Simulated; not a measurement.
# TePdSe (P3m1): a series of runs, part 2 of 2

The steps go on from the part before.

## 3. Phonons, PBEsol

input.yaml reads:

```yaml
crystal:
  lattice:
    - [3.9274424298, 0.0, 0.0]
    - [-1.9637212149, 3.4012649161, 0.0]
    - [0.0, 0.0, 5.02889425]
  atoms:
    - { symbol: Te, position: [0.0, 0.0, 0.73054879] }
    - { symbol: Pd, position: [0.3333333333, 0.6666666667, 0.00891063] }
    - { symbol: Se, position: [0.6666666667, 0.3333333333, 0.26054058] }
hamiltonian:
  xc: pbesol
  pseudopotentials: { kind: paw }
kpoints:
  mp_grid: { grid: [8, 8, 6] }
scf:
  occupations: { method: fermi_dirac, width: 0.05 }
phonons:
  method: dfpt
```

Potentials or basis: built-in PAW.

Started as:

```sh
> dft run input.yaml --threads 2 --pin off --max-ram 5632MiB --backend cpu --events-out ev --progress --plain --runs-dir out
```

Log:

```text
Warning: RAYON_NUM_THREADS=2 ignored (pool sized by the plan → 2); use --threads N
Engine: dft, aarch64-unknown-linux-gnu
Pseudopotentials: kind: paw
Pseudopotential: Te, paw, valence charge 16, recommended cutoff 420 eV (normal), Te.paw
Pseudopotential: Pd, paw, valence charge 18, recommended cutoff 420 eV (normal), Pd.paw
Pseudopotential: Se, paw, valence charge 16, recommended cutoff 420 eV (normal), Se.paw
Functional definition: PBEsol
  exchange = pbesol_x
  correlation = pbesol_c
Crystal: 3 atoms, lattice volume = 67.177 Å³
Basis set: ecut = 420 eV, 1325 PW (Γ), exchange–correlation on 54×54×72 points (8 copies of the dense FFT grid, shifted against one another)
Bands: 30, of which v1, the nominal top of the filled ones, is band 25 counted from 1 (24 counted from 0)
Symmetry: 6 space group operations
k-points: 114 of 384 (irreducible under 2 space group operations, time reversal used)
Non-local potential: Te, projectors of the file, l = 0: 2, l = 1: 2, l = 2: 2, l = 3: 2
Non-local potential: Pd, projectors of the file, l = 0: 2, l = 1: 2, l = 2: 2, l = 3: 1
Non-local potential: Se, projectors of the file, l = 0: 2, l = 1: 2, l = 2: 3, l = 3: 1
PAW form: soft (Blöchl's): semilocal exchange-correlation on the pseudo side does not see the compensation charge
PAW frozen core: Te, regenerated for the run's functional, and the local potential with it (the file was generated under x = pbe(κ = 0.804, μ = 0.2195149727645171), c = pbe(β = 0.06672455060314922))
PAW frozen core: Pd, regenerated for the run's functional, and the local potential with it (the file was generated under x = pbe(κ = 0.804, μ = 0.2195149727645171), c = pbe(β = 0.06672455060314922))
PAW frozen core: Se, regenerated for the run's functional, and the local potential with it (the file was generated under x = pbe(κ = 0.804, μ = 0.2195149727645171), c = pbe(β = 0.06672455060314922))
PAW one-centre angular grid: Te, 590 points (default); XC on 64 Gauss nodes
PAW one-centre angular grid: Pd, 590 points (default); XC on 64 Gauss nodes
PAW one-centre angular grid: Se, 590 points (default); XC on 64 Gauss nodes
Initial density: superposition of atomic densities (neutral atoms: chi_scale 0, normalization atom), corrected by the library's trained network
Initial wavefunctions: pseudopotential atomic-orbital guess
Functional: x = pbesol(κ = 0.804, μ = 0.12345679012345678), c = pbesol(β = 0.046)
SCF iter   1: F=—  HF=-19233.420395 eV  |F-HF|=—  |Δ(HF+E_count)|=         —  Δρ=7.18e-3  dr2=4.44e-2  ethr=1.77e-3  ⟨swp⟩=6.3  Hψ=14727  notcnv=0
preconditioner: auto → LDOS  [metal: Δε(μ)=0.054 eV  Ē_g=9.159 eV  σ=0.050 eV  W_gap=0.25  n_scr=22 (ndim 8)  ℏωp=21.2 eV  f_vac=0.018  D(μ)=1.54/eV (n_scr^D=8)  β→1.0]
SCF iter   2: F=—  HF=-19233.416295 eV  |F-HF|=—  |Δ(HF+E_count)|=   4.10e-3  Δρ=4.09e-3  dr2=9.12e-3  ethr=8.88e-5  ⟨swp⟩=2.0  Hψ=7620  notcnv=0  defer=16
SCF iter   3: F=—  HF=-19233.413257 eV  |F-HF|=—  |Δ(HF+E_count)|=   3.04e-3  Δρ=9.11e-4  dr2=6.20e-4  ethr=1.82e-5  ⟨swp⟩=2.1  Hψ=6785  notcnv=0  defer=16
SCF iter   4: F=—  HF=-19233.413107 eV  |F-HF|=—  |Δ(HF+E_count)|=   1.50e-4  Δρ=1.97e-4  dr2=3.59e-5  ethr=1.24e-6  ⟨swp⟩=2.0  Hψ=5233  notcnv=0  defer=16
SCF iter   5: F=—  HF=-19233.413097 eV  |F-HF|=—  |Δ(HF+E_count)|=   1.01e-5  Δρ=4.83e-5  dr2=1.32e-6  ethr=7.18e-8  ⟨swp⟩=2.0  Hψ=5231  notcnv=0  defer=16
SCF iter   6: F=—  HF=-19233.413100 eV  |F-HF|=—  |Δ(HF+E_count)|=   3.25e-6  Δρ=1.39e-5  dr2=1.40e-7  ethr=2.64e-9  ⟨swp⟩=2.0  Hψ=5225  notcnv=0  defer=16
SCF iter   7: F=—  HF=-19233.413100 eV  |F-HF|=—  |Δ(HF+E_count)|=   2.70e-8  Δρ=3.60e-6  dr2=5.08e-9  ethr=2.79e-10  ⟨swp⟩=2.0  Hψ=5807  notcnv=0  defer=16
SCF iter   8: F=—  HF=-19233.413100 eV  |F-HF|=—  |Δ(HF+E_count)|=   3.76e-9  Δρ=9.14e-7  dr2=6.08e-10  ethr=1.02e-11  ⟨swp⟩=2.2  Hψ=4887  notcnv=0  defer=16
SCF iter   9: F=—  HF=-19233.413100 eV  |F-HF|=—  |Δ(HF+E_count)|=  6.55e-11  Δρ=2.17e-7  dr2=2.98e-11  ethr=1.22e-12  ⟨swp⟩=2.1  Hψ=5805  notcnv=0  defer=16
SCF iter  10: F=-19233.413100 eV  HF=-19233.413100 eV  |F-HF|=3.64e-12  |Δ(HF+E_count)|=  3.64e-12  Δρ=6.15e-8  dr2=3.17e-12  ethr=1.00e-12  ⟨swp⟩=6.6  Hψ=15122  notcnv=0
SCF 1 converged in 10 iterations: F = -19233.413100 eV  dr2 = 3.17e-12
DFPT response loops at Γ: preconditioner auto → Kerker (q_TF=auto, 2.597 Å⁻¹) (partly filled bands, converged f_vac=0.012); β = 1.00, the filter's whole step (`scf.mixing.beta` (0.50) is not read by the response loops under this deck's `scf.mixing.preconditioner`; to damp them name `kerker` or `kerker_dos`, under which they read `scf.mixing.beta`, and type it under 1.00, their step now; both keys bind the ground state too); Broyden in place of MSR1
SCF converged after 10 iterations
Free energy (F): -19233.413100 eV
Harris-Foulkes:  -19233.413100 eV  (|F-HF|=3.64e-12)
Internal energy: -19233.400824 eV  (E = F + TS)
E sigma→0 (E₀):  -19233.406962 eV
Entropy (-TS):   -0.012276 eV (-4.092 meV/atom)
Fermi energy:    12.226807 eV
--- Per-component energies (eV) ---
  E_band       = -827.476583
  E_kinetic    = 811.382150
  E_local      = -5859.338098  (includes V_loc(G=0)·N_el)
  E_nonlocal   = -680.743640
  E_hartree    = 2903.922017
  E_xc         = -394.256653
  E_vxc        = -413.315527  (∫ρ·V_xc dr)
  E_paw        = -10138.003188  (= ΣΔE_a)
  E_vpaw       = -493.304886  (= ΣTr[D̂ρ^β])
  E_aug_tail   = -0.000634  (compensation charges beyond the density's cutoff)
  E_ewald      = -5878.048567
  E_core_change = 1.685790  (= ΣΔE_core)
  E_smearing   = -0.012276  (= −TS)
  E_closure    = 0.000000  (closes the sum)
  Σ components = -19233.413100   (vs F -19233.413100, Δ=0.00e0)
--- Band table (eV; the first three rows and the last of 114) ---
  k-point 0: bands = ["-72.8201", "-38.5892", "-38.5892", "-38.5265", "-35.8716", "-35.8623", "-35.8623", "-35.8319", "-35.8319", "-25.0615", "-25.0577", "-25.0577", "-25.0420", "-25.0420", "-2.0104", "1.1820", "6.1480", "7.1429", "7.1429", "8.9368", "8.9368", "10.0410", "11.9163", "11.9163", "13.1795", "13.1795", "13.7289", "15.5340", "17.4392", "19.3101"]
  k-point 1: bands = ["-72.8201", "-38.5892", "-38.5892", "-38.5265", "-35.8716", "-35.8623", "-35.8623", "-35.8319", "-35.8319", "-25.0615", "-25.0577", "-25.0577", "-25.0420", "-25.0420", "-1.8966", "0.8621", "6.5870", "7.1677", "7.1677", "8.9278", "8.9278", "10.0430", "11.6857", "11.6857", "13.0363", "13.4832", "13.4832", "15.8881", "17.9253", "19.1085"]
  k-point 2: bands = ["-72.8201", "-38.5892", "-38.5892", "-38.5265", "-35.8716", "-35.8623", "-35.8623", "-35.8319", "-35.8319", "-25.0614", "-25.0578", "-25.0578", "-25.0420", "-25.0420", "-1.5938", "0.2156", "7.2189", "7.2189", "7.5397", "8.9120", "8.9120", "10.0315", "11.3517", "11.3517", "11.8390", "13.9913", "13.9913", "16.6903", "18.6548", "18.7363"]
  k-point 113: bands = ["-72.8199", "-38.5923", "-38.5910", "-38.5263", "-35.8716", "-35.8626", "-35.8621", "-35.8321", "-35.8318", "-25.0590", "-25.0588", "-25.0580", "-25.0407", "-25.0383", "-0.7657", "0.8217", "6.4963", "6.6156", "8.0403", "8.1451", "8.7493", "9.3015", "9.6365", "9.7497", "10.2139", "13.8467", "14.2640", "18.1930", "19.1951", "20.1123"]
--- Phonons (Γ-DFPT): 6 representative perturbations + reference, on 114 of 384 k-points (Σ response iterations 18) ---
  k mesh reduced under 2 symmetry operations, with k and −k counted as one. Each operation leaves every solved perturbation unchanged. A smaller set is not used because it would not reduce the number of displacements times k-points to solve
  ASR residual: 5.674e-4 → 0.000e0 eV/Å²; symmetrization residual: 5.510e-5 eV/Å²
  ASR residual per site (eV/Å²): 8.63e-5 5.67e-4 8.65e-5
  Γ frequencies (cm⁻¹): 0.00 0.00 0.00 93.19 93.19 143.70 190.40 190.40 190.43
  non-analytic LO–TO correction: not included (Born effective charges unavailable; polar crystals: no LO–TO splitting at Γ)
```

second_order_force_constants.tsv:

```text
# format = dft-second-order-force-constants/2
# a1_ang = 3.927442429795565e0 0e0 0e0
# a2_ang = -1.9637212148977825e0 3.401264916103841e0 0e0
[... 34 lines left out ...]
2	0	0	0	0	0	7.247364494032704e-1	8.531952349266765e-23	-1.833568111212374e-16	1.8576568874020658e-22	7.247364494032702e-1	-6.563218615823522e-22	-1.833570618948264e-16	7.536534469927588e-24	-1.4593970312689637e0
2	1	0	0	0	1	-4.08664097482847e0	-4.307453356903114e-23	-1.2366165593682904e-15	-1.4352069881657008e-22	-4.0866409748284696e0	1.055436507139188e-21	-1.2366163085947013e-15	3.915781110869083e-22	-4.041424884571655e0
2	2	0	0	0	2	3.3619045254252002e0	-4.224498992363651e-23	1.4199733704895279e-15	-4.22449899236365e-23	3.3619045254251994e0	-3.9911464555683585e-22	1.4199733704895277e-15	-3.9911464555683585e-22	5.500821915840619e0
```

Run time: 72 s. Hardware: 2 threads of Arm Neoverse V2, shared host; peak memory 1 GiB.

What came out:

- Free energy: -19233.4131 eV
- Band gap on the k mesh: none (metal or under the smearing width)
- Highest phonon frequency at Γ: 190 cm⁻¹

Levels at points of the mesh, in eV from the Fermi level:
```tsv
k point	band 23	band 24	band 25	band 26	band 27	band 28
(0.00, 0.00, 0.00)	-0.31	-0.31	0.95	0.95	1.50	3.31
(0.00, 0.00, -0.50)	-1.03	-1.01	-1.01	2.01	2.01	5.10
(0.00, -0.50, 0.00)	-2.95	-2.79	-2.29	0.23	2.26	4.54
(0.00, -0.50, -0.50)	-2.67	-1.86	-0.48	0.35	1.30	4.98
(-0.50, 0.00, 0.00)	-2.95	-2.79	-2.29	0.23	2.26	4.54
(-0.50, 0.00, -0.50)	-2.67	-1.86	-0.48	0.35	1.30	4.98
```

Phonon frequencies in cm⁻¹ (negative: imaginary):
```csv
q point,frequencies
"(0.000, 0.000, 0.000)",0 0 0 93 93 144 190 190 190
```

Caveat: the PAW data sets come from PBE, with cores solved anew for the run's functional, which leaves a small shift of forces and pressure. The run has no spin-orbit coupling, so splittings on Te are missing.
